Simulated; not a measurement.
**SiAsH₂+ (singlet): correlated methods under varied settings**

What do other methods and options give for SiAsH₂+ (singlet) at this geometry, and how long do they take?

Method: the settings change from run to run; program: unnamed code, Gaussian basis.

19 further runs of the same task are left out: 6 that didn't finish, 13 set aside as unsound or not needed. Runs told in other sessions of the task aren't counted.

### 1 The system

The geometry is a PBE0/def2-TZVP stationary point (not a proven minimum) of the parent state, kept for this charge and spin. No spin-orbit coupling is included. The filled d shell of As may be among the frozen orbitals whatever the setting's name suggests.

4 atoms, charge 1, spin multiplicity 1.

Atoms are counted from 1 here; the program's logs count them from 0.

Bond lengths: Si1–As2 2.172 Å, Si1–H3 1.503 Å, As2–H4 1.524 Å. Angles: As2–Si1–H3 117.3°, Si1–As2–H4 93.5°.

### 2 NEVPT2(10,7)/6-31G*

in.yaml reads:

```yaml
crystal:
  periodic: [false, false, false]
  atoms:
    - {symbol: Si, position_ang: [0.000000, -0.130861, 1.559201]}
    - {symbol: As, position_ang: [0.000000, 0.053275, -0.605120]}
    - {symbol: H, position_ang: [0.000000, 1.141309, 2.359007]}
    - {symbol: H, position_ang: [0.000000, -1.454938, -0.825589]}
basis:
  gaussian: {orbitals: "6-31G*"}
total_charge: 1
correlation: {method: sc_nevpt2, electrons: outside_noble_gas, active_space: {window: {electrons: 10, orbitals: 7}}}
scf: {lower_state_search: light}
```

Command:

```
dft run in.yaml --threads 1 --pin off --events-out ev --progress --plain --max-ram 2393MiB
```

The program printed:

```text
Functional definition: HF
  name "HF"
  cite "Fock, Z. Phys. 61, 126 (1930) doi:10.1007/BF01340294"
  parent pbe
  exchange = exact_x
  correlation = 0
560 factors; integrals over basis functions are off by at most 9.6e-4 eV
mean field evaluation 1: about -68669.0517 eV, gradient 1.9e1 eV
mean field evaluation 2: about -68669.0755 eV, gradient 1.9e1 eV
mean field evaluation 4: about -68670.5622 eV, gradient 2.1e0 eV
mean field evaluation 8: about -68670.6023 eV, gradient 5.6e-3 eV
mean field evaluation 16: about -68669.0145 eV, gradient 4.0e-2 eV
mean field evaluation 32: about -68670.5704 eV, gradient 1.3e0 eV
mean field evaluation 64: about -68670.6023 eV, gradient 5.5e-6 eV
mean field -68670.60227513 eV, -2523.5980870051 hartree, gradient 5.5e-6 eV, S^2 0.000000; 6 other end points of the search recorded, 0 dependent functions left out; unrestricted orbitals would lower it
reference -68670.60227513 eV, -2523.5980870051 hartree; 24, 24 occupied and 34, 34 virtual orbitals, 560 factors
state -68672.48295839 eV, -2523.6672008400 hartree
state -68672.48295839 eV, -2523.6672008400 hartree; corrected -68675.52017428 eV, -2523.7788164654 hartree
Total energy: -68675.52017428 eV, -2523.7788164654 hartree
```

It took 3.5 s on 1 thread of Arm Neoverse V1, shared host.

From the report: 221 determinants; active occupations 2.00, 2.00, 2.00, 1.87, 1.85, 0.15, 0.14.

### 3 BCCD(T) on RHF/cc-pVDZ

Changes to in.yaml since step 2:

```diff
@@ -8,5 +8,7 @@
 basis:
-  gaussian: {orbitals: "6-31G*"}
+  gaussian: {orbitals: cc-pVDZ, point_charges: [{charge: -1.00, position_ang: [4.068, -0.076, 0.470]}]}
 total_charge: 1
-correlation: {method: sc_nevpt2, electrons: outside_noble_gas, active_space: {window: {electrons: 10, orbitals: 7}}}
+magnetization: {spin_polarized: false}
+hamiltonian: {pseudopotentials: {relativity: scalar}}
+correlation: {method: bccd_t, electrons: valence, diis_vectors: 2}
 scf: {lower_state_search: light}
```

The command is unchanged.

The program printed:

```text
Functional definition: HF
  name "HF"
  cite "Fock, Z. Phys. 61, 126 (1930) doi:10.1007/BF01340294"
  parent pbe
  exchange = exact_x
  correlation = 0
601 factors; integrals over basis functions are off by at most 1.4e-3 eV
mean field evaluation 1: about -69222.8260 eV, gradient 1.8e1 eV
mean field evaluation 2: about -69222.8448 eV, gradient 1.8e1 eV
mean field evaluation 4: about -69224.3400 eV, gradient 2.1e0 eV
mean field evaluation 8: about -69224.4093 eV, gradient 4.5e-1 eV
mean field evaluation 16: about -69224.5057 eV, gradient 1.9e-6 eV
mean field evaluation 32: about -69224.5057 eV, gradient 8.9e-2 eV
mean field evaluation 64: about -69224.5018 eV, gradient 2.4e-1 eV
mean field evaluation 96: about -69224.3493 eV, gradient 3.7e0 eV
mean field -69224.50569855 eV, -2543.9536623663 hartree, gradient 1.8e-6 eV, S^2 0.000000; 6 other end points of the search recorded, 0 dependent functions left out; unrestricted orbitals would lower it
mean field evaluation 128: about -69224.8048 eV, gradient 9.3e0 eV
determinant -69224.50569855 eV, -2543.9536623663 hartree, with singles and doubles -69231.06892896 eV, -2544.1948566352 hartree
determinant -69223.29929365 eV, -2543.9093278041 hartree, with singles and doubles -69229.15791923 eV, -2544.1246283231 hartree
unrestricted determinant -69225.83179615 eV, -2544.0023955545 hartree, S^2 1.0239
14 core orbitals not correlated: weight in the atoms' cores, before any rotation towards them, 1.000 or more for the frozen orbitals, at most 0.000 for the correlated occupied ones
reference -69224.50569855 eV, -2543.9536623663 hartree; 10, 10 occupied and 31, 31 virtual orbitals, 601 factors
second order -5.53276731 eV of doubles, -0.00000000 eV of singles
cycle   1  -6.52529269 eV  change    3.8e-2 eV  update   2.6e-2
cycle   2  -6.54716475 eV  change   -2.2e-2 eV  update   1.4e-2
cycle   3  -6.54630475 eV  change    8.6e-4 eV  update   1.0e-2
cycle   4  -6.54253891 eV  change    3.8e-3 eV  update   9.6e-3
cycle   5  -6.55334277 eV  change   -1.1e-2 eV  update   8.4e-3
cycle   6  -6.55389358 eV  change   -5.5e-4 eV  update   6.7e-3
cycle   7  -6.54631722 eV  change    7.6e-3 eV  update   5.2e-3
cycle   8  -6.54874262 eV  change   -2.4e-3 eV  update   2.4e-3
cycle   9  -6.54470403 eV  change    4.0e-3 eV  update   2.2e-3
cycle  10  -6.53940703 eV  change    5.3e-3 eV  update   1.3e-3
cycle  11  -6.53935738 eV  change    5.0e-5 eV  update   4.6e-4
cycle  12  -6.53909836 eV  change    2.6e-4 eV  update   2.3e-4
cycle  13  -6.53902917 eV  change    6.9e-5 eV  update   1.6e-4
cycle  14  -6.53903459 eV  change   -5.4e-6 eV  update   9.0e-5
cycle  15  -6.53904983 eV  change   -1.5e-5 eV  update   8.0e-5
cycle  16  -6.53907246 eV  change   -2.3e-5 eV  update   7.1e-5
cycle  17  -6.53906335 eV  change    9.1e-6 eV  update   6.0e-5
cycle  18  -6.53899865 eV  change    6.5e-5 eV  update   5.0e-5
cycle  19  -6.53894479 eV  change    5.4e-5 eV  update   3.9e-5
cycle  20  -6.53890851 eV  change    3.6e-5 eV  update   2.3e-5
cycle  21  -6.53889026 eV  change    1.8e-5 eV  update   1.6e-5
perturbative correction -0.41515278 eV, -0.0152565831 hartree
Total energy: -69231.45974159 eV, -2544.2092187344 hartree
Relativity: scalar
```

Wall time 5 s (1 thread of Arm Neoverse V1, shared host).

From the report: correlation -6.9540 eV; largest double amplitude 0.15.

### 4 CASSCF(8,4)/cc-pVDZ

in.yaml reads:

```yaml
crystal:
  periodic: [false, false, false]
  atoms:
    - {symbol: Si, position_ang: [0.000000, -0.130861, 1.559201]}
    - {symbol: As, position_ang: [0.000000, 0.053275, -0.605120]}
    - {symbol: H, position_ang: [0.000000, 1.141309, 2.359007]}
    - {symbol: H, position_ang: [0.000000, -1.454938, -0.825589]}
basis:
  gaussian: {orbitals: cc-pVDZ}
total_charge: 1
correlation: {active_space: {window: {electrons: 8, orbitals: 4}}}
output: {forces: true}
```

Launched as before.

The program printed:

```text
Functional definition: HF
  name "HF"
  cite "Fock, Z. Phys. 61, 126 (1930) doi:10.1007/BF01340294"
  parent pbe
  exchange = exact_x
  correlation = 0
600 factors; integrals over basis functions are off by at most 1.4e-3 eV
mean field evaluation 1: about -68676.8715 eV, gradient 1.7e1 eV
mean field evaluation 2: about -68676.8922 eV, gradient 1.7e1 eV
mean field evaluation 4: about -68678.3010 eV, gradient 2.0e0 eV
mean field evaluation 8: about -68678.3441 eV, gradient 4.7e-3 eV
mean field evaluation 16: about -68676.6660 eV, gradient 4.7e-2 eV
mean field evaluation 32: about -68678.3382 eV, gradient 2.1e-1 eV
mean field -68678.34407668 eV, -2523.8825929644 hartree, gradient 3.9e-6 eV, S^2 0.000000; 6 other end points of the search recorded, 0 dependent functions left out
reference -68678.34407668 eV, -2523.8825929644 hartree; 24, 24 occupied and 31, 31 virtual orbitals, 600 factors
state -68678.34407668 eV, -2523.8825929644 hartree
the calculation of the forces begins
Total energy: -68678.34407668 eV, -2523.8825929644 hartree
Atom 0 at     0.000000    -0.130861     1.559201 Å, force    -0.000000     2.139568    -1.069987 eV/Å
Atom 1 at     0.000000     0.053275    -0.605120 Å, force    -0.000000    -1.590580     0.831141 eV/Å
Atom 2 at     0.000000     1.141309     2.359007 Å, force     0.000000    -0.875449     0.819260 eV/Å
Atom 3 at     0.000000    -1.454938    -0.825589 Å, force     0.000000     0.326462    -0.580413 eV/Å
Dipole moment:     0.000000    -0.240783     0.917649 e Å
```

It took 22 s on 1 thread of Arm Neoverse V1, shared host.

From the report: 1 determinant; active occupations 2.00, 2.00, 2.00, 2.00. With so small a space the active step adds no correlation: the energy is the mean field's.

### 5 HF/cc-pVDZ

Changes to in.yaml since step 4:

```diff
@@ -10,3 +10,5 @@
 total_charge: 1
-correlation: {active_space: {window: {electrons: 8, orbitals: 4}}}
-output: {forces: true}
+magnetization: {spin_polarized: false}
+hamiltonian: {xc: hf}
+accuracy: high
+output: {orbitals: {seedname: orbitals}}
```

Same command.

The program printed:

```text
Functional definition: HF
  name "HF"
  cite "Fock, Z. Phys. 61, 126 (1930) doi:10.1007/BF01340294"
  parent pbe
  exchange = exact_x
  correlation = 0
1146 factors; integrals over basis functions are off by at most 4.5e-9 eV
mean field evaluation 1: about -68676.8774 eV, gradient 1.7e1 eV
mean field evaluation 2: about -68676.8920 eV, gradient 1.7e1 eV
mean field evaluation 4: about -68678.3011 eV, gradient 2.0e0 eV
mean field evaluation 8: about -68678.3442 eV, gradient 4.7e-3 eV
mean field evaluation 16: about -68677.5218 eV, gradient 8.2e0 eV
mean field evaluation 32: about -68676.7645 eV, gradient 1.1e0 eV
mean field -68678.34415582 eV, -2523.8825958728 hartree, gradient 3.3e-8 eV, S^2 0.000000; 0 other end points of the search recorded, 0 dependent functions left out
reference -68678.34415582 eV, -2523.8825958728 hartree; 24, 24 occupied and 31, 31 virtual orbitals, 1146 factors
Total energy: -68678.34415582 eV, -2523.8825958728 hartree
```

It took 1.9 s on 1 thread of Arm Neoverse V1, shared host.

### 6 HF/cc-pVDZ

Changes to in.yaml since step 5:

```diff
@@ -12,3 +12,2 @@
 hamiltonian: {xc: hf}
-accuracy: high
-output: {orbitals: {seedname: orbitals}}
+output: {forces: true, orbitals: {seedname: orbitals}}
```

Same command.

The program printed:

```text
Functional definition: HF
  name "HF"
  cite "Fock, Z. Phys. 61, 126 (1930) doi:10.1007/BF01340294"
  parent pbe
  exchange = exact_x
  correlation = 0
600 factors; integrals over basis functions are off by at most 1.4e-3 eV
mean field evaluation 1: about -68676.8715 eV, gradient 1.7e1 eV
mean field evaluation 2: about -68676.8922 eV, gradient 1.7e1 eV
mean field evaluation 4: about -68678.3010 eV, gradient 2.0e0 eV
mean field evaluation 8: about -68678.3441 eV, gradient 4.7e-3 eV
mean field evaluation 16: about -68678.0244 eV, gradient 1.5e0 eV
mean field evaluation 32: about -68676.6658 eV, gradient 2.7e-1 eV
mean field -68678.34407668 eV, -2523.8825929644 hartree, gradient 1.9e-5 eV, S^2 0.000000; 0 other end points of the search recorded, 0 dependent functions left out
the calculation of the forces begins
reference -68678.34407668 eV, -2523.8825929644 hartree; 24, 24 occupied and 31, 31 virtual orbitals, 600 factors
Total energy: -68678.34407668 eV, -2523.8825929644 hartree
Atom 0 at     0.000000    -0.130861     1.559201 Å, force     0.000000     2.139567    -1.069987 eV/Å
Atom 1 at     0.000000     0.053275    -0.605120 Å, force    -0.000000    -1.590580     0.831142 eV/Å
Atom 2 at     0.000000     1.141309     2.359007 Å, force    -0.000000    -0.875449     0.819260 eV/Å
Atom 3 at     0.000000    -1.454938    -0.825589 Å, force    -0.000000     0.326462    -0.580414 eV/Å
Dipole moment:    -0.000000    -0.240783     0.917649 e Å
```

Wall time 1.3 s (1 thread of Arm Neoverse V1, shared host).

### 7 CASCI(4,7)/STO-3G

Changes to in.yaml since step 6:

```diff
@@ -8,6 +8,6 @@
 basis:
-  gaussian: {orbitals: cc-pVDZ}
+  gaussian: {orbitals: STO-3G}
 total_charge: 1
-magnetization: {spin_polarized: false}
-hamiltonian: {xc: hf}
-output: {forces: true, orbitals: {seedname: orbitals}}
+hamiltonian: {pseudopotentials: {relativity: none}}
+correlation: {active_space: {window: {electrons: 4, orbitals: 7}, fixed_orbitals: true, states: [{multiplicity: 1, weights: [1, 0.5, 1]}]}}
+output: {forces: true}
```

Same command.

The program printed:

```text
Functional definition: HF
  name "HF"
  cite "Fock, Z. Phys. 61, 126 (1930) doi:10.1007/BF01340294"
  parent pbe
  exchange = exact_x
  correlation = 0
403 factors; integrals over basis functions are off by at most 4.2e-8 eV
mean field evaluation 1: about -67908.8097 eV, gradient 2.5e1 eV
mean field evaluation 2: about -67908.8113 eV, gradient 2.5e1 eV
mean field evaluation 4: about -67912.3400 eV, gradient 1.9e0 eV
mean field evaluation 8: about -67912.3861 eV, gradient 4.9e-4 eV
mean field evaluation 16: about -67912.3851 eV, gradient 1.9e-1 eV
mean field evaluation 32: about -67912.3859 eV, gradient 4.0e-1 eV
mean field -67912.38539545 eV, -2495.7341306146 hartree, gradient 5.6e-6 eV, S^2 0.000000; 7 other end points of the search recorded, 0 dependent functions left out
reference -67912.38539545 eV, -2495.7341306146 hartree; 24, 24 occupied and 5, 5 virtual orbitals, 403 factors
state -67914.50400134 eV, -2495.8119879450 hartree
state -67913.86887699 eV, -2495.7886475558 hartree
state -67911.31269070 eV, -2495.6947094421 hartree
the calculation of the forces begins
Total energy: -67913.10045221 eV, -2495.7604084660 hartree
Atom 0 at     0.000000    -0.130861     1.559201 Å, force     0.000000     0.642102     4.086420 eV/Å
Atom 1 at     0.000000     0.053275    -0.605120 Å, force     0.000000    -1.109670    -2.766495 eV/Å
Atom 2 at     0.000000     1.141309     2.359007 Å, force    -0.000000    -0.919785    -1.109595 eV/Å
Atom 3 at     0.000000    -1.454938    -0.825589 Å, force    -0.000000     1.387353    -0.210329 eV/Å
Dipole moment:    -0.000000    -0.164022     0.373748 e Å
```

It took 0.75 s on 1 thread of Arm Neoverse V1, shared host.

From the report: 221 determinants; active occupations (of the averaged states) 1.91, 1.02, 0.95, 0.10, 0.02, 0.00, 0.00.

(Continued in part 2 of 2.)
